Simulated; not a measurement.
# HfB: response to strain, part 2 of 2

HfB is deformed so: zz strain of +2 %. What stress and forces result, by LAPW, PAW and all-electron datasets made for the crystal?

DFT LDA; a database cell (COD). «Crystal datasets» are all-electron PAW datasets made for this crystal.

## (5) Datasets made for this crystal

input.yaml

```yaml
crystal:
  lattice:
    - [0.0, 2.31, 2.3562]
    - [2.31, 0.0, 2.3562]
    - [2.31, 2.31, 0.0]
  atoms:
    - { symbol: Hf, position: [0.5, 0.5, 0.5] }
    - { symbol: B, position: [0.0, 0.0, 0.0] }
kpoints:
  mp_grid: { grid: [15, 15, 15] }
scf:
  occupations: { method: fermi_dirac, width: 0.05 }
hamiltonian:
  xc: lda
  pseudopotentials: { kind: all_electron, datasets: crystal }
output:
  forces: true
  stress: true
  eigenvalues: true
  efg: { contact_densities: true }
```

The run is started by

```bash
> dft run input.yaml --threads 1 --pin off --max-ram 3072MiB --backend cpu --events-out ev --progress --plain --runs-dir out
```

The log of the run:

```text
hamiltonian.pseudopotentials.datasets: crystal makes datasets for this crystal and solves the spheres of its atoms anew in each pass: cutoff 400.0 eV, the density's 1600.0 eV; for an error of 0.50 meV an atom under PBE, 1.0 meV for the cell; an energy difference from a run of another recipe may be off by several times the error for the cell, under r2SCAN by more, where some 0.1 meV an atom stays at smaller errors; B in spheres of 0.931 Å, 3 of its electrons in bands; Hf in spheres of 1.376 Å, 26 of its electrons in bands
Hf: output.efg is read without spin–orbit coupling, which moves field gradients at and beside such atoms by some per cent and up to a factor of two; PAW files take it under magnetization.noncollinear and magnetization.spin_orbit
Engine: dft
Pseudopotentials: kind: all_electron
Pseudopotential: Hf, paw, valence charge 26, recommended cutoff 400 eV (normal), Koelling and Harmon's equation, gaussian nucleus
Pseudopotential: B, paw, valence charge 3, recommended cutoff 400 eV (normal), Koelling and Harmon's equation, gaussian nucleus
Functional definition: SPW92
  exchange = slater_x
  correlation = pw_c
Crystal: 2 atoms, lattice volume = 25.146 Å³
Basis set: ecut = 400 eV, 459 PW (Γ)
Bands: 19, of which v1, the nominal top of the filled ones, is band 15 counted from 1 (14 counted from 0)
Symmetry: 16 space group operations
Space group: I4/mmm (ITA 139), of the structure as read, at distance tolerance 2.9e-5 Å
k-points: 288 of 3375
Non-local potential: Hf, projectors of the file, l = 0: 2, l = 1: 2, l = 2: 1, l = 3: 2
Non-local potential: B, projectors of the file, l = 0: 1, l = 1: 1
PAW form: soft (Blöchl's): semilocal exchange-correlation on the pseudo side does not see the compensation charge
PAW one-centre angular grid: Hf, 590 points (default); XC on its mesh's 1825 points in the sphere
PAW one-centre angular grid: B, 110 points (default); XC on its mesh's 1953 points in the sphere
Initial density: superposition of atomic densities (neutral atoms: chi_scale 0, normalization atom)
Initial wavefunctions: pseudopotential atomic-orbital guess
Functional: x = slater, c = lda
iter 1 solved again at ethr=1.08e-2 eV; its pass at ethr=1.00e-1 eV (dr2=3.14e0 eV) is discarded
SCF iter   1: F=—  HF=-410677.554926 eV  |F-HF|=—  |Δ(HF+E_count)|=         —  Δρ=8.63e-2  dr2=2.88e0  ethr=1.08e-2  ⟨swp⟩=2.0  Hψ=26299  notcnv=0
preconditioner: auto → Kerker (q_TF=auto, 2.794 Å⁻¹)  [metal: Δε(μ)=0.024 eV  Ē_g=17.381 eV  σ=0.050 eV  W_gap=0.12  n_scr=14 (ndim 8)  ℏωp=38.5 eV  f_vac=0.000  D(μ)=1.13/eV (n_scr^D=14)]
SCF iter   2: F=—  HF=-410677.002412 eV  |F-HF|=—  |Δ(HF+E_count)|=   5.53e-1  Δρ=4.37e-2  dr2=7.32e-1  ethr=9.94e-3  ⟨swp⟩=3.0  Hψ=11568  notcnv=0
iter 3 solved again at ethr=5.36e-5 eV; its pass at ethr=2.52e-3 eV (dr2=1.56e-2 eV) is discarded
SCF iter   3: F=—  HF=-410676.779655 eV  |F-HF|=—  |Δ(HF+E_count)|=   2.23e-1  Δρ=7.80e-3  dr2=1.48e-2  ethr=5.36e-5  ⟨swp⟩=2.2  Hψ=24935  notcnv=0  defer=7
SCF iter   4: F=—  HF=-410676.770879 eV  |F-HF|=—  |Δ(HF+E_count)|=   8.78e-3  Δρ=6.08e-3  dr2=5.08e-3  ethr=5.11e-5  ⟨swp⟩=3.0  Hψ=14639  notcnv=0
SCF iter   5: F=—  HF=-410676.781938 eV  |F-HF|=—  |Δ(HF+E_count)|=   1.11e-2  Δρ=1.48e-3  dr2=2.91e-4  ethr=1.75e-5  ⟨swp⟩=3.0  Hψ=12396  notcnv=0
SCF iter   6: F=—  HF=-410676.781980 eV  |F-HF|=—  |Δ(HF+E_count)|=   4.18e-5  Δρ=4.91e-4  dr2=4.47e-5  ethr=1.00e-6  ⟨swp⟩=3.0  Hψ=12989  notcnv=0
SCF iter   7: F=—  HF=-410676.781977 eV  |F-HF|=—  |Δ(HF+E_count)|=   3.19e-6  Δρ=1.33e-4  dr2=4.31e-6  ethr=1.54e-7  ⟨swp⟩=3.0  Hψ=15060  notcnv=0
SCF iter   8: F=—  HF=-410676.781980 eV  |F-HF|=—  |Δ(HF+E_count)|=   2.72e-6  Δρ=2.14e-5  dr2=6.32e-8  ethr=1.49e-8  ⟨swp⟩=3.0  Hψ=11857  notcnv=0
SCF iter   9: F=-410676.781980 eV  HF=-410676.781980 eV  |F-HF|=8.15e-9  |Δ(HF+E_count)|=   3.87e-8  Δρ=6.29e-6  dr2=7.53e-9  ethr=2.18e-10  ⟨swp⟩=2.5  Hψ=9839  notcnv=0
SCF 1 converged in 9 iterations: F = -410676.781980 eV  dr2 = 7.53e-9
  Residual-converged pass: ⟨swp⟩=3.0  Hψ=10415  notcnv=0  max |occ|·‖R‖ = 5.3e-6 eV (tolerance 5.3e-6 eV)  dr2=7.64e-9  dr2_onsite=2.02e-8  max |Δocc| = 7.7e-10
SCF converged after 9 iterations
Free energy (F): -410676.781980 eV
Harris-Foulkes:  -410676.781980 eV  (|F-HF|=8.15e-9)
Internal energy: -410676.774089 eV  (E = F + TS)
E sigma→0 (E₀):  -410676.778035 eV
Entropy (-TS):   -0.007891 eV (-3.945 meV/atom)
Past the cutoff: the bands carry plane waves up to 1.75 times it, of which those up to 1.5 times it add -0.000372 eV an atom, each by itself; the spheres take 0.000266 eV an atom off the energy for waves past 1.75 times it
By the cutoff:   a pressure is off by up to 0.008 GPa (1.2 times the spheres' own share and the shells' term, over an atom's volume, and 0.004 GPa: a bound that held against runs at twice the plane waves)
Past the cutoffs: a stress includes 0.0013 GPa for waves and charges beyond them, in addition to the slope of what the spheres take
In the spheres:  the bands' charges fall short by 1.4e-6 e at most (sound up to 1e-3)
Fermi energy:    19.331937 eV
--- Per-component energies (eV) ---
  The terms above E_closure are by the made datasets' own strengths, without shells solved beside the bands.
--- Forces (eV/Å), atoms counted from 1 ---
  atom   1  Hf     0.00000000    -0.00000000     0.00000000
  atom   2  B     -0.00000000     0.00000000    -0.00000000
  max |Σ_I F_I| component: 2.37e-29 eV/Å
--- Stress (GPa, compression-positive) ---
       16.481687       0.000000       0.000000
        0.000000      16.481687       0.000000
        0.000000       0.000000       7.515883
  P = ⅓ Tr σ = 13.4931 GPa (134.931 kbar)
--- PAW observables at the nuclei: V_zz in 10²¹ V/m², potentials from the cell's mean, atoms counted from 1 ---
  atom   1  Hf V_zz =    +4.095056   η = 0.0000   by run symmetry: allowed
            electrostatic potential = -14179.215924 V   contact ρ = 7496553.361124 e/Å³
  atom   2  B  V_zz =    +0.054862   η = 0.0000   by run symmetry: allowed
            electrostatic potential = -335.489284 V   contact ρ = 478.083688 e/Å³
--- Band table (eV; the first three rows and the last of 288) ---
  k-point 0: bands = ["-40.6584", "-9.1689", "-9.1689", "-9.1670", "9.3102", "9.3115", "9.3143", "9.3143", "9.3958", "9.3982", "9.3982", "9.9152", "21.2269", "21.4608", "21.4608", "23.2083", "23.2208"]
  k-point 1: bands = ["-40.6566", "-9.1996", "-9.1716", "-9.1713", "9.3110", "9.3124", "9.3154", "9.3168", "9.3937", "9.3955", "9.3979", "10.0421", "20.9366", "21.2482", "21.4017", "22.2595", "22.3656"]
  k-point 2: bands = ["-40.6515", "-9.2869", "-9.1817", "-9.1794", "9.3079", "9.3179", "9.3221", "9.3239", "9.3871", "9.3881", "9.3980", "10.4105", "20.0782", "20.6028", "20.7625", "22.1727", "22.2428"]
  k-point 287: bands = ["-40.6055", "-9.7720", "-9.4110", "-9.3918", "9.3419", "9.3420", "9.3447", "9.3642", "9.3664", "9.3668", "9.3695", "12.7758", "18.1890", "18.2246", "21.4746", "21.7619", "25.7386"]
```

Wall time 30 s (1 thread of Intel Xeon Platinum 8488C (Sapphire Rapids), shared host); peak memory 0.86 GiB.

Result: pressure 13.49 GPa; no gap; Vzz Hf1 4.10 (η = 0.00), B2 0.05 (η = 0.00) (10²¹ V/m²).

## (6) Stress and forces compared

Stress (GPa, compression positive):

| method | xx | yy | zz | yz | xz | xy |
| --- | --- | --- | --- | --- | --- | --- |
| LAPW | 16.48 | 16.48 | 7.52 | 0.00 | 0.00 | 0.00 |
| PAW | 16.44 | 16.44 | 7.48 | 0.00 | 0.00 | 0.00 |
| crystal datasets | 16.48 | 16.48 | 7.52 | 0.00 | 0.00 | 0.00 |

| method | pressure (GPa) | Vzz Hf1 (10²¹ V/m²) | Vzz B2 (10²¹ V/m²) | SCF cycles, all passes |
| --- | --- | --- | --- | --- |
| LAPW | 13.49 | – | – | 9 |
| PAW | 13.45 | 4.00 | 0.05 | 6 |
| crystal datasets | 13.49 | 4.10 | 0.05 | 9 |

## (7) Summary of results

This closing draws on all 2 parts.

| quantity | value |
| --- | --- |
| pressure | LAPW 13.49, PAW 13.45, crystal datasets 13.49 GPa |
| largest shear or deviatoric stress (LAPW) | 5.98 GPa |

What this shows: The largest part of the stress beyond the pressure is 5.98 GPa in size, in the zz component; the atoms are carried along and not relaxed. No run of the undeformed cell stands beside it, so the pressure holds what the given cell had before the change. PAW: stress within 0.04 GPa of LAPW. Crystal datasets: stress within 0.01 GPa of LAPW. Spin-orbit coupling is left out, though the cell holds Hf; in elements this heavy it can shift bands and gaps by tenths of an eV.
